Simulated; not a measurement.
**Hf: stress in a strained cell**

Hf is deformed so: equal xx and yy strain of -1 %. What stress and forces result, by LAPW, PAW and all-electron datasets made for the crystal?

Computed with an electronic-structure code (DFT PBE, scalar-relativistic, unless a step's input says otherwise).

## (1) The structure to begin with

The structure is cubic, space group Fm-3m (No. 225). The conventional cell has a = 4.440 Å, b = 4.440 Å, c = 4.440 Å, α = 90.00°, β = 90.00°, γ = 90.00°. Hf (site symmetry m-3m) is surrounded by 12 Hf at 3.14 Å.

As a file:

```xyz
1
Lattice="0.0000 2.2200 2.2200 2.2200 0.0000 2.2200 2.2200 2.2200 0.0000" Properties=species:S:1:pos:R:3 pbc="T T T"
Hf    0.0000    0.0000    0.0000
```

## (2) The deformed structure

Space group Fm-3m before, I4/mmm after.

## (3) All-electron LAPW

input.yaml reads:

```yaml
crystal:
  lattice:
    - [0.0, 2.1978, 2.22]
    - [2.1978, 0.0, 2.22]
    - [2.1978, 2.1978, 0.0]
  atoms:
    - { symbol: Hf, position: [0.0, 0.0, 0.0] }
kpoints:
  mp_grid: { grid: [13, 13, 13] }
  band_path:
    path:
      - [0.0, 0.0, 0.0]
      - [0.0, 0.5, 0.5]
      - [0.25, 0.75, 0.5]
      - [0.0, 0.5, 0.0]
      - [0.0, 0.0, 0.0]
      - [0.5, 0.5, 0.0]
      - [0.3725125, 0.6274875, 0.0]
      - [-0.3725125, 0.3725125, 0.0]
      - [0.0, 0.0, 0.0]
    npoints: 5
scf:
  occupations: { method: fermi_dirac, width: 0.03 }
hamiltonian:
  xc: pbe
  pseudopotentials: { kind: all_electron, lapw: { basis_error: 0.001 } }
output:
  forces: true
  stress: true
  eigenvalues: true
```

On the command line:

```
$ dft run input.yaml --threads 1 --pin off --max-ram 3072MiB --backend cpu --events-out ev --progress --plain --runs-dir out
```

Output:

```text
LAPW: plane waves up to 7.543 Å⁻¹, error target 1.0e-3 eV per atom; small_component_spin mean_spin; Hf in spheres of 1.554 Å, 36 of its electrons in bands, Dirac shells []
Engine: dft
Pseudopotentials: kind: all_electron
Pseudopotential: Hf, LAPW, valence charge 36, Koelling and Harmon's equation, gaussian nucleus
Functional definition: PBE
  parameter kappa = 0.804
  parameter beta = 0.06672455060314922
  exchange = pbe_x(kappa = kappa, mu = beta*pi^2/3)
  correlation = pbe_c(beta = beta)
Crystal: 1 atoms, lattice volume = 21.447 Å³
Basis set: ecut = 216.80444696177412 eV, 169 PW (Γ), FFT grids on a1−a2, a2, a3, exchange–correlation at level 2
Bands: 22, of which v1, the nominal top of the filled ones, is band 18 counted from 1 (17 counted from 0)
Symmetry: 16 space group operations
Space group: I4/mmm (ITA 139), of the structure as read, at distance tolerance 2.8e-5 Å
k-points: 196 of 2197
Non-local potential: Hf, projectors of the file, none
Initial density: superposition of atomic densities (chi_scale 0.1, normalization cell)
Initial wavefunctions: plane waves of lowest kinetic energy (no species holds an atomic orbital)
Functional: x = pbe(κ = 0.804, μ = 0.2195149727645171), c = pbe(β = 0.06672455060314922)
iter 1 solved again at ethr=1.49e-4 eV; its pass at ethr=1.00e-1 eV (dr2=5.37e-2 eV) is discarded
SCF iter   1: F=—  HF=-410250.251958 eV  |F-HF|=—  |Δ(HF+E_count)|=         —  Δρ=1.90e-2  dr2=5.41e-2  ethr=1.49e-4  ⟨swp⟩=2.9  Hψ=27529  notcnv=0
preconditioner: auto → Kerker (q_TF=auto, 2.974 Å⁻¹)  [metal: Δε(μ)=0.013 eV  Ē_g=17.993 eV  σ=0.030 eV  W_gap=0.11  n_scr=14 (ndim 8)  ℏωp=39.3 eV  f_vac=0.000  D(μ)=1.46/eV (n_scr^D=14)]
SCF iter   2: F=—  HF=-410250.174839 eV  |F-HF|=—  |Δ(HF+E_count)|=   7.71e-2  Δρ=1.09e-2  dr2=2.04e-2  ethr=1.49e-4  ⟨swp⟩=2.0  Hψ=13722  notcnv=0  defer=2
SCF iter   3: F=—  HF=-410250.161092 eV  |F-HF|=—  |Δ(HF+E_count)|=   1.37e-2  Δρ=8.19e-3  dr2=1.25e-2  ethr=5.65e-5  ⟨swp⟩=2.0  Hψ=12968  notcnv=0
SCF iter   4: F=—  HF=-410250.156653 eV  |F-HF|=—  |Δ(HF+E_count)|=   4.44e-3  Δρ=4.31e-3  dr2=4.18e-3  ethr=3.48e-5  ⟨swp⟩=2.0  Hψ=12948  notcnv=0
SCF iter   5: F=—  HF=-410250.157328 eV  |F-HF|=—  |Δ(HF+E_count)|=   6.75e-4  Δρ=1.21e-3  dr2=4.27e-4  ethr=1.16e-5  ⟨swp⟩=2.0  Hψ=12720  notcnv=0
iter 6 solved again at ethr=6.21e-8 eV; its pass at ethr=1.18e-6 eV (dr2=2.23e-5 eV) is discarded
SCF iter   6: F=—  HF=-410250.157379 eV  |F-HF|=—  |Δ(HF+E_count)|=   5.09e-5  Δρ=3.48e-4  dr2=2.23e-5  ethr=6.21e-8  ⟨swp⟩=2.0  Hψ=21816  notcnv=0
SCF iter   7: F=—  HF=-410250.157380 eV  |F-HF|=—  |Δ(HF+E_count)|=   4.39e-7  Δρ=7.52e-5  dr2=1.05e-6  ethr=6.20e-8  ⟨swp⟩=2.0  Hψ=12966  notcnv=0
SCF iter   8: F=-410250.157380 eV  HF=-410250.157380 eV  |F-HF|=1.62e-8  |Δ(HF+E_count)|=   4.62e-8  Δρ=1.21e-5  dr2=2.96e-8  ethr=2.92e-9  ⟨swp⟩=2.0  Hψ=12966  notcnv=0
SCF 1 converged in 8 iterations: F = -410250.157380 eV  dr2 = 2.96e-8
NSCF: frozen V_eff on 41 k-points
SCF converged after 8 iterations
Free energy (F): -410250.157380 eV
Harris-Foulkes:  -410250.157380 eV  (|F-HF|=1.62e-8)
Internal energy: -410250.153098 eV  (E = F + TS)
E sigma→0 (E₀):  -410250.155239 eV
Entropy (-TS):   -0.004282 eV (-4.282 meV/atom)
Fermi energy:    20.987482 eV
--- Per-component energies (eV) ---
  E_band       = -1728.573547
  E_kinetic    = 456481.216839
  E_xc         = -8415.694692
  E_electrostatic = -858315.675245  (all electrons and nuclei)
  E_smearing   = -0.004282  (= −TS)
  E_closure    = 0.000000  (closes the sum)
  E_atoms      = -410242.921030  (free atoms, spherical and without spin; not in F)
  Σ components = -410250.157380   (vs F -410250.157380, Δ=0.00e0)
  Basis errors (estimates in eV, not in F): energy 2.1e-4 per atom: plane waves 1.8e-4 (9.0e-5 summed), levels above the bands 1.4e-127, relativity 5.9e-8, radial functions 3.6e-5, core shells 2.2e-7; eigenvalues (radial functions only) 6.7e-7; not estimated: angular momenta, meshes, grids; target (lapw.basis_error) 1.0e-3; muffin-tin radii Hf 1.554 Å
--- Forces (eV/Å), atoms counted from 1 ---
  atom   1  Hf    -0.00000000     0.00000000     0.00000000
  max |Σ_I F_I| component: 9.86e-32 eV/Å
--- Stress (GPa, compression-positive) ---
        5.806351       0.000000       0.000000
        0.000000       5.806351       0.000000
        0.000000       0.000000       5.432756
  P = ⅓ Tr σ = 5.6818 GPa (56.818 kbar)
--- Band table (eV; the first three rows and the last of 196) ---
  k-point 0: bands = ["-180.0313", "-180.0299", "-180.0187", "-180.0172", "-180.0172", "-40.6261", "-8.8574", "-8.8574", "-8.8574", "9.4135", "9.4399", "9.4407", "9.4407", "9.5223", "9.5228", "9.5228", "13.6530", "22.3258", "22.4464", "22.4464", "25.2608", "25.4393"]
  k-point 1: bands = ["-180.0313", "-180.0299", "-180.0187", "-180.0172", "-180.0172", "-40.6217", "-8.9149", "-8.8649", "-8.8642", "9.4169", "9.4396", "9.4428", "9.4433", "9.5178", "9.5181", "9.5229", "13.8696", "22.1819", "22.4788", "22.5517", "25.1532", "25.3206"]
  k-point 2: bands = ["-180.0313", "-180.0299", "-180.0187", "-180.0172", "-180.0172", "-40.6098", "-9.0716", "-8.8859", "-8.8830", "9.4241", "9.4398", "9.4497", "9.4504", "9.5055", "9.5055", "9.5233", "14.4816", "21.6912", "22.6914", "22.7831", "24.9927", "25.1234"]
  k-point 195: bands = ["-180.0313", "-180.0299", "-180.0187", "-180.0172", "-180.0172", "-40.5276", "-9.7166", "-9.2092", "-9.1761", "9.4446", "9.4605", "9.4647", "9.4722", "9.4810", "9.4835", "9.5045", "17.6725", "18.8204", "23.3575", "27.1622", "28.1480", "28.6466"]
```

It took 11 s on 1 thread of Intel Xeon 6975P-C (Granite Rapids), shared host; peak memory 0.41 GiB.

Read from it: pressure 5.68 GPa; no gap.

## (4) PAW on the default files

input.yaml reads:

```yaml
crystal:
  lattice:
    - [0.0, 2.1978, 2.22]
    - [2.1978, 0.0, 2.22]
    - [2.1978, 2.1978, 0.0]
  atoms:
    - { symbol: Hf, position: [0.0, 0.0, 0.0] }
kpoints:
  mp_grid: { grid: [13, 13, 13] }
scf:
  occupations: { method: fermi_dirac, width: 0.03 }
hamiltonian:
  xc: pbe
  pseudopotentials: { kind: paw }
output:
  forces: true
  stress: true
  eigenvalues: true
  efg: { contact_densities: true }
  write_density: true
  write_potential: true
  elf: true
  volumetric_format: npy
```

On the command line:

```
$ dft run input.yaml --threads 1 --pin off --max-ram 3072MiB --backend cpu --events-out ev --progress --plain --runs-dir out
```

Output:

```text
Hf: output.efg is read without spin–orbit coupling, which moves field gradients at and beside such atoms by some per cent and up to a factor of two; PAW files take it under magnetization.noncollinear and magnetization.spin_orbit
[... 1 set-up line as earlier in the session ...]
Pseudopotentials: kind: paw
Pseudopotential: Hf, paw, valence charge 26, recommended cutoff 420 eV (normal)
[... 5 set-up lines as earlier in the session ...]
Crystal: 1 atoms, lattice volume = 21.447 Å³
Basis set: ecut = 420 eV, 411 PW (Γ), exchange–correlation on 48×48×48 points (8 copies of the dense FFT grid, shifted against one another)
Bands: 17, of which v1, the nominal top of the filled ones, is band 13 counted from 1 (12 counted from 0)
[... 2 set-up lines as earlier in the session ...]
k-points: 196 of 2197
Non-local potential: Hf, projectors of the file, l = 0: 3, l = 1: 2, l = 2: 2, l = 3: 3
PAW form: soft (Blöchl's): semilocal exchange-correlation on the pseudo side does not see the compensation charge
PAW one-centre angular grid: Hf, 590 points (default); XC on 64 Gauss nodes
Initial density: superposition of atomic densities (neutral atoms: chi_scale 0, normalization atom), corrected by the library's trained network
Initial wavefunctions: pseudopotential atomic-orbital guess
[... 1 set-up line as earlier in the session ...]
SCF iter   1: F=—  HF=-15721.274396 eV  |F-HF|=—  |Δ(HF+E_count)|=         —  Δρ=2.22e-3  dr2=5.40e-4  ethr=1.77e-3  ⟨swp⟩=5.5  Hψ=14436  notcnv=0
preconditioner: auto → none  [metal: Δε(μ)=0.008 eV  Ē_g=18.598 eV  σ=0.030 eV  W_gap=0.07  n_scr=8 (ndim 8)  ℏωp=39.3 eV  f_vac=0.000  D(μ)=1.49/eV (n_scr^D=14)  sad-step TF]
SCF iter   2: F=—  HF=-15721.274224 eV  |F-HF|=—  |Δ(HF+E_count)|=   1.73e-4  Δρ=1.40e-3  dr2=2.46e-4  ethr=2.08e-6  ⟨swp⟩=2.2  Hψ=6293  notcnv=0
SCF iter   3: F=—  HF=-15721.274270 eV  |F-HF|=—  |Δ(HF+E_count)|=   4.61e-5  Δρ=1.13e-4  dr2=1.06e-6  ethr=9.46e-7  ⟨swp⟩=2.0  Hψ=5589  notcnv=0
SCF iter   4: F=—  HF=-15721.274264 eV  |F-HF|=—  |Δ(HF+E_count)|=   5.32e-6  Δρ=9.42e-5  dr2=1.09e-6  ethr=4.09e-9  ⟨swp⟩=2.9  Hψ=6535  notcnv=0
SCF iter   5: F=—  HF=-15721.274264 eV  |F-HF|=—  |Δ(HF+E_count)|=   6.36e-7  Δρ=2.37e-5  dr2=2.78e-8  ethr=4.09e-9  ⟨swp⟩=2.0  Hψ=5875  notcnv=0
SCF iter   6: F=-15721.274264 eV  HF=-15721.274264 eV  |F-HF|=2.00e-8  |Δ(HF+E_count)|=   6.68e-8  Δρ=6.93e-6  dr2=4.60e-9  ethr=1.07e-10  ⟨swp⟩=7.1  Hψ=18778  notcnv=0
SCF 1 converged in 6 iterations: F = -15721.274264 eV  dr2 = 4.60e-9
SCF converged after 6 iterations
Free energy (F): -15721.274264 eV
Harris-Foulkes:  -15721.274264 eV  (|F-HF|=2.00e-8)
Internal energy: -15721.269980 eV  (E = F + TS)
E sigma→0 (E₀):  -15721.272122 eV
Entropy (-TS):   -0.004283 eV (-4.283 meV/atom)
Fermi energy:    20.655625 eV
--- Per-component energies (eV) ---
  E_band       = 63.116607
  E_kinetic    = 426.087243
  E_local      = -4956.360020  (includes V_loc(G=0)·N_el)
  E_nonlocal   = -1244.167833
  E_hartree    = 2341.786780
  E_xc         = -300.755291
  E_vxc        = -267.056819  (∫ρ·V_xc dr)
  E_paw        = -6928.205227  (= ΣΔE_a)
  E_vpaw       = 1421.047100  (= ΣTr[D̂ρ^β])
  E_aug_tail   = -0.000001  (compensation charges beyond the density's cutoff)
  E_ewald      = -5059.655632
  E_smearing   = -0.004283  (= −TS)
  E_closure    = 0.000000  (closes the sum)
  Σ components = -15721.274264   (vs F -15721.274264, Δ=0.00e0)
--- Forces (eV/Å), atoms counted from 1 ---
  atom   1  Hf    -0.00000000     0.00000000     0.00000000
  max |Σ_I F_I| component: 3.94e-31 eV/Å
--- Stress (GPa, compression-positive) ---
        5.780143       0.000000       0.000000
        0.000000       5.780143       0.000000
        0.000000       0.000000       5.407331
  P = ⅓ Tr σ = 5.6559 GPa (56.559 kbar)
--- PAW observables at the nuclei: V_zz in 10²¹ V/m², potentials from the cell's mean, atoms counted from 1 ---
  atom   1  Hf V_zz =    -1.115132   η = 0.0000   by run symmetry: allowed
            electrostatic potential = -14184.603147 V   contact ρ = 7528688.149046 e/Å³
--- Band table (eV; the first three rows and the last of 196) ---
  k-point 0: bands = ["-40.9528", "-9.1876", "-9.1876", "-9.1875", "9.0864", "9.1130", "9.1138", "9.1138", "9.1954", "9.1959", "9.1959", "13.3214", "21.9949", "22.1156", "22.1156", "24.9300", "25.1084"]
  k-point 1: bands = ["-40.9485", "-9.2451", "-9.1951", "-9.1944", "9.0898", "9.1127", "9.1159", "9.1164", "9.1909", "9.1911", "9.1959", "13.5381", "21.8507", "22.1478", "22.2208", "24.8222", "24.9895"]
  k-point 2: bands = ["-40.9366", "-9.4018", "-9.2160", "-9.2132", "9.0970", "9.1128", "9.1228", "9.1235", "9.1786", "9.1786", "9.1964", "14.1502", "21.3593", "22.3602", "22.4520", "24.6612", "24.7919"]
  k-point 195: bands = ["-40.8544", "-10.0469", "-9.5395", "-9.5063", "9.1176", "9.1335", "9.1376", "9.1453", "9.1541", "9.1566", "9.1775", "17.3412", "18.4887", "23.0257", "26.8305", "27.8164", "28.3150"]
```

It took 3.3 s on 1 thread of Intel Xeon 6975P-C (Granite Rapids), shared host; peak memory 0.45 GiB.

Result: pressure 5.66 GPa; no gap; Vzz Hf -1.12 (η = 0.00) (10²¹ V/m²).

The fields are shown in the conventional cell of this run's space group, carried over from its grid by interpolation.

Density in a lattice plane of the grid's cell (edges 3.11 and 4.44 Å, at 0.000 of the third edge), which holds Hf.

Ten even steps from ' ' (0.16 e/Å³) to '@' (35.56 e/Å³):
```
%%**==..                  ..==**
==--::..                  ..::--
....                          ..
                                
                                
                                
                                
                                
                                
                                
                                
                                
                                
                                
                                
                                
....                          ..
==--::..                  ..::--
%%**==..                  ..==**
@@%%++::                  ::++%%
```
Columns run along the first of these edges and rows up along the second, over one cell in 16 and 20 even steps from the bottom left corner. Atoms in the plane (fractional): Hf at (0.00, 0.00).

ELF in the same plane.

Ten even steps from ' ' (0.15) to '@' (0.85):
```
@@@@@@@@++..    ..    ..++@@@@@@
@@@@@@##==..  ::--::  ..==##@@@@
####**==..  ..==++==..  ..==**##
----::..  ..--**##**--..  ..::--
        ..--++######++--..      
      ..--==****##****==--..    
--------====++++++++++====------
**++++++====----------====++++++
####**++==--::......::--==++**##
%%##**++--::..........::--++**##
####**++==--::......::--==++**##
**++++++====----------====++++++
--------====++++++++++====------
      ..--==****##****==--..    
        ..--++######++--..      
----::..  ..--**##**--..  ..::--
####**==..  ..==++==..  ..==**##
@@@@@@##==..  ::--::  ..==##@@@@
@@@@@@@@++..    ..    ..++@@@@@@
%%@@@@@@**::    ..    ::**@@@@@@
```
Columns run along the first of these edges and rows up along the second, over one cell in 16 and 20 even steps from the bottom left corner. Atoms in the plane (fractional): Hf at (0.00, 0.00).

Both are smooth fields of the valence electrons: close to the nuclei they are not physical.

Maxima of ELF outside the ion cores: 0.72 between the atoms, 2.2 Å from Hf.

(Continued in part 2 of 2.)
